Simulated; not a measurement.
# WNH+ (quartet): PBE, BLYP, r2SCAN, B97M-V, PBE0, B3LYP, wB97M-V, B2PLYP over vertical gaps between states, def2-QZVPP

How well do these functionals follow the top wave-function level for WNH+ (quartet) over vertical gaps between states?

The runs use an electronic-structure code, Gaussian basis; def2-QZVPP, all electrons in the functionals, frozen cores in the correlation of double hybrids and RPA.

The runs, in order: PBE, BLYP, r2SCAN, B97M-V, PBE0, B3LYP, wB97M-V, B2PLYP, at charge 1, quartet; charge 1, doublet; charge 1, sextet.

## (1) The geometry

The geometry is a PBE0/def2-TZVP stationary point (not a proven minimum). No spin-orbit coupling is included. Elements past krypton take def2 core potentials.

3 atoms, charge 1, spin multiplicity 4.

Atoms are counted from 1 here; the program's logs count them from 0.

Bond lengths: W1–N2 1.681 Å, N2–H3 1.018 Å. Angles: W1–N2–H3 180.0°.

No dispersion term is added; B97M-V, wB97M-V hold VV10 nonlocal correlation. B3LYP takes the VWN-RPA correlation.

The geometry shown and the zero of energy belong to the point charge 1, quartet. The yardstick, UCCSD(T), and other wave-function levels (R restricted, U unrestricted, valence and pair active spaces) come from earlier runs.

## (2) PBE, charge 1, quartet

Contents of in.yaml:

```yaml
crystal:
  periodic: [false, false, false]
  atoms:
    - {symbol: W, position_ang: [0.000000, 0.000000, 1.460058]}
    - {symbol: N, position_ang: [0.000000, 0.000000, -0.220962]}
    - {symbol: H, position_ang: [0.000000, 0.000000, -1.239096]}
basis:
  gaussian: {orbitals: "def2-QZVPP.json"}
total_charge: 1
magnetization: {spin_polarized: true, initial_magnetization: 3}
hamiltonian: {xc: {name: PBE}}
output: {orbitals: {seedname: orbitals}}
```

Started as:

```console
> dft run in.yaml --threads 2 --pin off --events-out ev --progress --plain --max-ram 16896MiB --backend cuda --devices 0, --max-vram 18GiB
```

The program printed:

```text
Functional definition: PBE
  name "PBE"
  cite "Perdew, Burke & Ernzerhof, Phys. Rev. Lett. 77, 3865 (1996) doi:10.1103/PhysRevLett.77.3865"
  parent pbe
  parameter kappa = 0.804
  parameter beta = 0.06672455060314922
  exchange = pbe_x(kappa = kappa, mu = beta*pi^2/3)
  correlation = pbe_c(beta = beta)
656 factors; their error is unknown
mean field evaluation 1: about -3289.4686 eV, gradient 9.3e1 eV
mean field evaluation 2: about -3043.0938 eV, gradient 1.8e2 eV
mean field evaluation 4: about -3317.0559 eV, gradient 3.5e1 eV
mean field evaluation 8: about -3322.5075 eV, gradient 7.4e-1 eV
mean field evaluation 16: about -3322.5071 eV, gradient 3.5e-5 eV
mean field -3322.50708870 eV, -122.0998834336 hartree, gradient 2.5e-5 eV, S^2 3.793412; 0 other end points of the search recorded, 0 dependent functions left out
reference -3322.50712758 eV, -122.0998848623 hartree; 12, 9 occupied and 156, 159 virtual orbitals, 656 factors
Total energy: -3322.50712758 eV, -122.0998848623 hartree
```

Run time: 1.8 s. Hardware: 1 × H100 (card shared with other runs) with 2 threads of AMD EPYC 7R13, shared host; peak host memory 0.82 GiB.

From the report: ⟨S²⟩ of the determinant 3.793 (pure quartet: 3.75).

## (3) PBE, charge 1, doublet

in.yaml, as its differences from that of step 2:

```diff
@@ -9,3 +9,3 @@
 total_charge: 1
-magnetization: {spin_polarized: true, initial_magnetization: 3}
+magnetization: {spin_polarized: true, initial_magnetization: 1}
 hamiltonian: {xc: {name: PBE}}
```

Same command.

The program printed:

```text
Functional definition: PBE
  name "PBE"
  cite "Perdew, Burke & Ernzerhof, Phys. Rev. Lett. 77, 3865 (1996) doi:10.1103/PhysRevLett.77.3865"
  parent pbe
  parameter kappa = 0.804
  parameter beta = 0.06672455060314922
  exchange = pbe_x(kappa = kappa, mu = beta*pi^2/3)
  correlation = pbe_c(beta = beta)
656 factors; their error is unknown
mean field evaluation 1: about -3289.1004 eV, gradient 9.1e1 eV
mean field evaluation 2: about -2985.2371 eV, gradient 1.9e2 eV
mean field evaluation 4: about -3308.1523 eV, gradient 5.4e1 eV
mean field evaluation 8: about -3321.4771 eV, gradient 3.1e0 eV
mean field evaluation 16: about -3321.9075 eV, gradient 3.0e-2 eV
mean field evaluation 32: about -3321.2267 eV, gradient 8.4e-2 eV
mean field evaluation 64: about -3320.8626 eV, gradient 9.0e-1 eV
mean field -3321.90431508 eV, -122.0777319117 hartree, gradient 3.0e-5 eV, S^2 1.695798; 8 other end points of the search recorded, 0 dependent functions left out
reference -3321.90434964 eV, -122.0777331816 hartree; 11, 10 occupied and 157, 158 virtual orbitals, 656 factors
Total energy: -3321.90434964 eV, -122.0777331816 hartree
```

It took 9.5 s on 1 × H100 (card shared with other runs) with 2 threads of AMD EPYC 7R13, shared host; peak host memory 0.83 GiB.

From the report: ⟨S²⟩ of the determinant 1.696 (pure doublet: 0.75). The determinant of PBE (⟨S²⟩ 1.70) is far from a pure spin state, so its energy mixes those of several spin states; that is harmless only where they are near-degenerate.

From charge 1, quartet: +58.2 kJ/mol.

## (4) PBE, charge 1, sextet

in.yaml, as its differences from that of step 3:

```diff
@@ -9,3 +9,3 @@
 total_charge: 1
-magnetization: {spin_polarized: true, initial_magnetization: 1}
+magnetization: {spin_polarized: true, initial_magnetization: 5}
 hamiltonian: {xc: {name: PBE}}
```

Same command.

The program printed:

```text
Functional definition: PBE
  name "PBE"
  cite "Perdew, Burke & Ernzerhof, Phys. Rev. Lett. 77, 3865 (1996) doi:10.1103/PhysRevLett.77.3865"
  parent pbe
  parameter kappa = 0.804
  parameter beta = 0.06672455060314922
  exchange = pbe_x(kappa = kappa, mu = beta*pi^2/3)
  correlation = pbe_c(beta = beta)
656 factors; their error is unknown
mean field evaluation 1: about -3300.6475 eV, gradient 6.6e1 eV
mean field evaluation 2: about -3195.7485 eV, gradient 1.4e2 eV
mean field evaluation 4: about -3313.6529 eV, gradient 2.8e1 eV
mean field evaluation 8: about -3318.0640 eV, gradient 8.4e-1 eV
mean field evaluation 16: about -3318.0633 eV, gradient 9.2e-4 eV
mean field evaluation 32: about -3317.3085 eV, gradient 7.5e0 eV
mean field evaluation 64: about -3318.0676 eV, gradient 9.2e-3 eV
mean field evaluation 96: about -3317.8504 eV, gradient 1.2e0 eV
mean field -3318.06326234 eV, -121.9365758269 hartree, gradient 3.1e-5 eV, S^2 8.759694; 7 other end points of the search recorded, 0 dependent functions left out
reference -3318.06330338 eV, -121.9365773350 hartree; 13, 8 occupied and 155, 160 virtual orbitals, 656 factors
Total energy: -3318.06330338 eV, -121.9365773350 hartree
```

It took 6.5 s on 1 × H100 (card shared with other runs) with 2 threads of AMD EPYC 7R13, shared host; peak host memory 0.83 GiB.

From the report: ⟨S²⟩ of the determinant 8.760 (pure sextet: 8.75).

From charge 1, quartet: +428.8 kJ/mol.

## (5) BLYP, charge 1, quartet

in.yaml, as its differences from that of step 4:

```diff
@@ -9,4 +9,3 @@
 total_charge: 1
-magnetization: {spin_polarized: true, initial_magnetization: 5}
-hamiltonian: {xc: {name: PBE}}
-output: {orbitals: {seedname: orbitals}}
+magnetization: {spin_polarized: true, initial_magnetization: 3}
+hamiltonian: {xc: {name: BLYP}}
```

Same command.

The program printed:

```text
Functional definition: BLYP
  name "BLYP"
  cite "Becke, Phys. Rev. A 38, 3098 (1988) doi:10.1103/PhysRevA.38.3098"
  cite "Lee, Yang & Parr, Phys. Rev. B 37, 785 (1988) doi:10.1103/PhysRevB.37.785"
  parameter beta = 0.0042
  parameter a = 0.04918
  parameter b = 0.132
  parameter c = 0.2533
  parameter d = 0.349
  exchange = b88_x(beta = beta)
  correlation = lyp_c(a = a, b = b, c = c, d = d)
656 factors; their error is unknown
mean field evaluation 1: about -3287.4978 eV, gradient 9.6e1 eV
mean field evaluation 2: about -3034.1006 eV, gradient 1.8e2 eV
mean field evaluation 4: about -3316.9216 eV, gradient 3.5e1 eV
mean field evaluation 8: about -3322.5316 eV, gradient 7.4e-1 eV
mean field evaluation 16: about -3322.5314 eV, gradient 1.5e-3 eV
mean field -3322.53136647 eV, -122.1007756253 hartree, gradient 2.4e-5 eV, S^2 3.777502; 0 other end points of the search recorded, 0 dependent functions left out
reference -3322.53161796 eV, -122.1007848673 hartree; 12, 9 occupied and 156, 159 virtual orbitals, 656 factors
Total energy: -3322.53161796 eV, -122.1007848673 hartree
```

Wall time 1.7 s (1 × H100 (card shared with other runs) with 2 threads of AMD EPYC 7R13, shared host); peak host memory 0.81 GiB.

From the report: ⟨S²⟩ of the determinant 3.778 (pure quartet: 3.75).

## (6) BLYP, charge 1, doublet

in.yaml, as its differences from that of step 5:

```diff
@@ -9,3 +9,3 @@
 total_charge: 1
-magnetization: {spin_polarized: true, initial_magnetization: 3}
+magnetization: {spin_polarized: true, initial_magnetization: 1}
 hamiltonian: {xc: {name: BLYP}}
```

The command is unchanged.

The program printed (excerpt; [...] marks lines left out):

```text
Functional definition: BLYP
  name "BLYP"
  cite "Becke, Phys. Rev. A 38, 3098 (1988) doi:10.1103/PhysRevA.38.3098"
  cite "Lee, Yang & Parr, Phys. Rev. B 37, 785 (1988) doi:10.1103/PhysRevB.37.785"
[...]
656 factors; their error is unknown
[...]
mean field -3322.10932777 eV, -122.0852659891 hartree, gradient 5.7e-5 eV, S^2 1.665234; 9 other end points of the search recorded, 0 dependent functions left out
reference -3322.10957689 eV, -122.0852751438 hartree; 11, 10 occupied and 157, 158 virtual orbitals, 656 factors
Total energy: -3322.10957689 eV, -122.0852751438 hartree
```

Wall time 7.5 s (1 × H100 (card shared with other runs) with 2 threads of AMD EPYC 7R13, shared host); peak host memory 0.83 GiB.

From the report: ⟨S²⟩ of the determinant 1.665 (pure doublet: 0.75). The determinant of BLYP (⟨S²⟩ 1.67) is far from a pure spin state, so its energy mixes those of several spin states; that is harmless only where they are near-degenerate.

From charge 1, quartet: +40.7 kJ/mol.

## (7) BLYP, charge 1, sextet

in.yaml, as its differences from that of step 6:

```diff
@@ -9,3 +9,3 @@
 total_charge: 1
-magnetization: {spin_polarized: true, initial_magnetization: 1}
+magnetization: {spin_polarized: true, initial_magnetization: 5}
 hamiltonian: {xc: {name: BLYP}}
```

The command is unchanged.

The program printed (excerpt; [...] marks lines left out):

```text
Functional definition: BLYP
  name "BLYP"
  cite "Becke, Phys. Rev. A 38, 3098 (1988) doi:10.1103/PhysRevA.38.3098"
  cite "Lee, Yang & Parr, Phys. Rev. B 37, 785 (1988) doi:10.1103/PhysRevB.37.785"
[...]
656 factors; their error is unknown
[...]
mean field -3317.98014525 eV, -121.9335213303 hartree, gradient 5.7e-5 eV, S^2 8.755608; 9 other end points of the search recorded, 0 dependent functions left out
reference -3317.98040088 eV, -121.9335307243 hartree; 13, 8 occupied and 155, 160 virtual orbitals, 656 factors
Total energy: -3317.98040088 eV, -121.9335307243 hartree
```

Run time: 16 s. Hardware: 1 × H100 (card shared with other runs) with 2 threads of AMD EPYC 7R13, shared host; peak host memory 0.83 GiB.

From the report: ⟨S²⟩ of the determinant 8.756 (pure sextet: 8.75).

From charge 1, quartet: +439.1 kJ/mol.

## (8) r2SCAN, charge 1, quartet

in.yaml, as its differences from that of step 7:

```diff
@@ -9,3 +9,3 @@
 total_charge: 1
-magnetization: {spin_polarized: true, initial_magnetization: 5}
-hamiltonian: {xc: {name: BLYP}}
+magnetization: {spin_polarized: true, initial_magnetization: 3}
+hamiltonian: {xc: {name: r2SCAN}}
```

The command is unchanged.

The program printed:

```text
Functional definition: r2SCAN
  name "r2SCAN"
  cite "Furness, Kaplan, Ning, Perdew & Sun, J. Phys. Chem. Lett. 11, 8208 (2020) doi:10.1021/acs.jpclett.0c02405"
  cite "Furness, Kaplan, Ning, Perdew & Sun, J. Phys. Chem. Lett. 11, 9248 (2020) doi:10.1021/acs.jpclett.0c03077"
  parent r2scan
  parameter k0 = 0.174
  parameter k1 = 0.065
  parameter a1 = 4.9479
  exchange = r2scan_x(k0 = k0, k1 = k1, a1 = a1)
  correlation = r2scan_c
656 factors; their error is unknown
mean field evaluation 1: about -3294.8025 eV, gradient 8.6e1 eV
mean field evaluation 2: about -3079.9552 eV, gradient 1.8e2 eV
mean field evaluation 4: about -3319.1563 eV, gradient 3.1e1 eV
mean field evaluation 8: about -3323.3732 eV, gradient 4.0e-1 eV
mean field evaluation 16: about -3323.3740 eV, gradient 1.6e-4 eV
mean field -3323.37402530 eV, -122.1317427661 hartree, gradient 4.7e-5 eV, S^2 3.832133; 0 other end points of the search recorded, 0 dependent functions left out
reference -3323.37403770 eV, -122.1317432217 hartree; 12, 9 occupied and 156, 159 virtual orbitals, 656 factors
Total energy: -3323.37403770 eV, -122.1317432217 hartree
```

It took 2.6 s on 1 × H100 (card shared with other runs) with 2 threads of AMD EPYC 7R13, shared host; peak host memory 0.85 GiB.

From the report: ⟨S²⟩ of the determinant 3.832 (pure quartet: 3.75).

## (9) r2SCAN, charge 1, doublet

in.yaml, as its differences from that of step 8:

```diff
@@ -9,3 +9,3 @@
 total_charge: 1
-magnetization: {spin_polarized: true, initial_magnetization: 3}
+magnetization: {spin_polarized: true, initial_magnetization: 1}
 hamiltonian: {xc: {name: r2SCAN}}
```

The command is unchanged.

The program printed:

```text
Functional definition: r2SCAN
  name "r2SCAN"
  cite "Furness, Kaplan, Ning, Perdew & Sun, J. Phys. Chem. Lett. 11, 8208 (2020) doi:10.1021/acs.jpclett.0c02405"
  cite "Furness, Kaplan, Ning, Perdew & Sun, J. Phys. Chem. Lett. 11, 9248 (2020) doi:10.1021/acs.jpclett.0c03077"
  parent r2scan
  parameter k0 = 0.174
  parameter k1 = 0.065
  parameter a1 = 4.9479
  exchange = r2scan_x(k0 = k0, k1 = k1, a1 = a1)
  correlation = r2scan_c
656 factors; their error is unknown
mean field evaluation 1: about -3293.7206 eV, gradient 8.5e1 eV
mean field evaluation 2: about -3031.6589 eV, gradient 1.9e2 eV
mean field evaluation 4: about -3306.2402 eV, gradient 6.0e1 eV
mean field evaluation 8: about -3322.7218 eV, gradient 8.0e-1 eV
mean field evaluation 16: about -3322.7480 eV, gradient 8.6e-3 eV
mean field -3322.74795540 eV, -122.1087351216 hartree, gradient 7.9e-5 eV, S^2 1.731014; 1 other end points of the search recorded, 0 dependent functions left out
reference -3322.74796771 eV, -122.1087355738 hartree; 11, 10 occupied and 157, 158 virtual orbitals, 656 factors
Total energy: -3322.74796771 eV, -122.1087355738 hartree
```

Wall time 2.2 s (1 × H100 (card shared with other runs) with 2 threads of AMD EPYC 7R13, shared host); peak host memory 0.85 GiB.

From the report: ⟨S²⟩ of the determinant 1.731 (pure doublet: 0.75). The determinant of r2SCAN (⟨S²⟩ 1.73) is far from a pure spin state, so its energy mixes those of several spin states; that is harmless only where they are near-degenerate.

From charge 1, quartet: +60.4 kJ/mol.

## (10) r2SCAN, charge 1, sextet

in.yaml, as its differences from that of step 9:

```diff
@@ -9,3 +9,3 @@
 total_charge: 1
-magnetization: {spin_polarized: true, initial_magnetization: 1}
+magnetization: {spin_polarized: true, initial_magnetization: 5}
 hamiltonian: {xc: {name: r2SCAN}}
```

Launched as before.

The program printed:

```text
Functional definition: r2SCAN
  name "r2SCAN"
  cite "Furness, Kaplan, Ning, Perdew & Sun, J. Phys. Chem. Lett. 11, 8208 (2020) doi:10.1021/acs.jpclett.0c02405"
  cite "Furness, Kaplan, Ning, Perdew & Sun, J. Phys. Chem. Lett. 11, 9248 (2020) doi:10.1021/acs.jpclett.0c03077"
  parent r2scan
  parameter k0 = 0.174
  parameter k1 = 0.065
  parameter a1 = 4.9479
  exchange = r2scan_x(k0 = k0, k1 = k1, a1 = a1)
  correlation = r2scan_c
656 factors; their error is unknown
mean field evaluation 1: about -3304.6167 eV, gradient 6.1e1 eV
mean field evaluation 2: about -3230.3172 eV, gradient 1.3e2 eV
mean field evaluation 4: about -3317.6034 eV, gradient 1.9e1 eV
mean field evaluation 8: about -3319.3364 eV, gradient 9.6e-2 eV
mean field evaluation 16: about -3319.3343 eV, gradient 4.0e-4 eV
mean field evaluation 32: about -3318.7785 eV, gradient 1.0e-2 eV
mean field -3319.33431265 eV, -121.9832860642 hartree, gradient 4.0e-5 eV, S^2 8.766540; 4 other end points of the search recorded, 0 dependent functions left out
reference -3319.33432569 eV, -121.9832865437 hartree; 13, 8 occupied and 155, 160 virtual orbitals, 656 factors
Total energy: -3319.33432569 eV, -121.9832865437 hartree
```

Wall time 6.5 s (1 × H100 (card shared with other runs) with 2 threads of AMD EPYC 7R13, shared host); peak host memory 0.87 GiB.

From the report: ⟨S²⟩ of the determinant 8.767 (pure sextet: 8.75).

From charge 1, quartet: +389.8 kJ/mol.

## (11) B97M-V, charge 1, quartet

in.yaml, as its differences from that of step 10:

```diff
@@ -9,3 +9,3 @@
 total_charge: 1
-magnetization: {spin_polarized: true, initial_magnetization: 5}
-hamiltonian: {xc: {name: r2SCAN}}
+magnetization: {spin_polarized: true, initial_magnetization: 3}
+hamiltonian: {xc: {name: B97M-V}}
```

The command is unchanged.

The program printed (excerpt; [...] marks lines left out):

```text
Functional definition: B97M-V
  name "B97M-V"
  cite "Mardirossian & Head-Gordon, J. Chem. Phys. 142, 074111 (2015) doi:10.1063/1.4907719"
  cite "Becke, J. Chem. Phys. 107, 8554 (1997) doi:10.1063/1.475007"
  cite "Vydrov & Van Voorhis, J. Chem. Phys. 133, 244103 (2010) doi:10.1063/1.3521275"
  # Of w^i u^j: cxij and so on, Table III.
[...]
  gx(w, u) = cx00 + cx01*u + cx02*u^2 + (cx10 + cx11*u)*w
  gss(w, u) = css00 + css02*u^2 + css10*w + (css32*w^3 + css42*w^4)*u^2
  gos(w, u) = cos00 + cos01*u + cos03*u^3 + cos10*w + cos32*w^3*u^2
[...]
      + integral(e_c_pw_mod_opposite_spin*gos(b97_w_opposite, b97_u_opposite)) + vv10(b, c)
656 factors; their error is unknown
[...]
mean field -3322.61371193 eV, -122.1038017649 hartree, gradient 3.6e-5 eV, S^2 3.830418; 2 other end points of the search recorded, 0 dependent functions left out
reference -3322.61376923 eV, -122.1038038705 hartree; 12, 9 occupied and 156, 159 virtual orbitals, 656 factors
Total energy: -3322.61376923 eV, -122.1038038705 hartree
```

Run time: 7 s. Hardware: 1 × H100 (card shared with other runs) with 2 threads of AMD EPYC 7R13, shared host; peak host memory 0.94 GiB.

From the report: ⟨S²⟩ of the determinant 3.830 (pure quartet: 3.75).

## (12) B97M-V, charge 1, doublet

in.yaml, as its differences from that of step 11:

```diff
@@ -9,3 +9,3 @@
 total_charge: 1
-magnetization: {spin_polarized: true, initial_magnetization: 3}
+magnetization: {spin_polarized: true, initial_magnetization: 1}
 hamiltonian: {xc: {name: B97M-V}}
```

Same command.

The program printed (excerpt; [...] marks lines left out):

```text
Functional definition: B97M-V
  name "B97M-V"
  cite "Mardirossian & Head-Gordon, J. Chem. Phys. 142, 074111 (2015) doi:10.1063/1.4907719"
  cite "Becke, J. Chem. Phys. 107, 8554 (1997) doi:10.1063/1.475007"
  cite "Vydrov & Van Voorhis, J. Chem. Phys. 133, 244103 (2010) doi:10.1063/1.3521275"
  # Of w^i u^j: cxij and so on, Table III.
[...]
  gx(w, u) = cx00 + cx01*u + cx02*u^2 + (cx10 + cx11*u)*w
  gss(w, u) = css00 + css02*u^2 + css10*w + (css32*w^3 + css42*w^4)*u^2
  gos(w, u) = cos00 + cos01*u + cos03*u^3 + cos10*w + cos32*w^3*u^2
[...]
      + integral(e_c_pw_mod_opposite_spin*gos(b97_w_opposite, b97_u_opposite)) + vv10(b, c)
656 factors; their error is unknown
[...]
mean field -3321.87565951 eV, -122.0766788389 hartree, gradient 4.0e-5 eV, S^2 1.696019; 3 other end points of the search recorded, 0 dependent functions left out
reference -3321.87571126 eV, -122.0766807405 hartree; 11, 10 occupied and 157, 158 virtual orbitals, 656 factors
Total energy: -3321.87571126 eV, -122.0766807405 hartree
```

Run time: 3.1 s. Hardware: 1 × H100 (card shared with other runs) with 2 threads of AMD EPYC 7R13, shared host; peak host memory 0.93 GiB.

From the report: ⟨S²⟩ of the determinant 1.696 (pure doublet: 0.75). The determinant of B97M-V (⟨S²⟩ 1.70) is far from a pure spin state, so its energy mixes those of several spin states; that is harmless only where they are near-degenerate.

From charge 1, quartet: +71.2 kJ/mol.

## (13) B97M-V, charge 1, sextet

in.yaml, as its differences from that of step 12:

```diff
@@ -9,3 +9,3 @@
 total_charge: 1
-magnetization: {spin_polarized: true, initial_magnetization: 1}
+magnetization: {spin_polarized: true, initial_magnetization: 5}
 hamiltonian: {xc: {name: B97M-V}}
```

The command is unchanged.

The program printed (excerpt; [...] marks lines left out):

```text
Functional definition: B97M-V
  name "B97M-V"
  cite "Mardirossian & Head-Gordon, J. Chem. Phys. 142, 074111 (2015) doi:10.1063/1.4907719"
  cite "Becke, J. Chem. Phys. 107, 8554 (1997) doi:10.1063/1.475007"
  cite "Vydrov & Van Voorhis, J. Chem. Phys. 133, 244103 (2010) doi:10.1063/1.3521275"
  # Of w^i u^j: cxij and so on, Table III.
[...]
  gx(w, u) = cx00 + cx01*u + cx02*u^2 + (cx10 + cx11*u)*w
  gss(w, u) = css00 + css02*u^2 + css10*w + (css32*w^3 + css42*w^4)*u^2
  gos(w, u) = cos00 + cos01*u + cos03*u^3 + cos10*w + cos32*w^3*u^2
[...]
      + integral(e_c_pw_mod_opposite_spin*gos(b97_w_opposite, b97_u_opposite)) + vv10(b, c)
656 factors; their error is unknown
[...]
mean field -3318.50045909 eV, -121.9526425112 hartree, gradient 3.6e-5 eV, S^2 8.764810; 6 other end points of the search recorded, 0 dependent functions left out
reference -3318.50052006 eV, -121.9526447516 hartree; 13, 8 occupied and 155, 160 virtual orbitals, 656 factors
Total energy: -3318.50052006 eV, -121.9526447516 hartree
```

It took 16 s on 1 × H100 (card shared with other runs) with 2 threads of AMD EPYC 7R13, shared host; peak host memory 0.95 GiB.

From the report: ⟨S²⟩ of the determinant 8.765 (pure sextet: 8.75).

From charge 1, quartet: +396.9 kJ/mol.

[end of part 1 of 2]
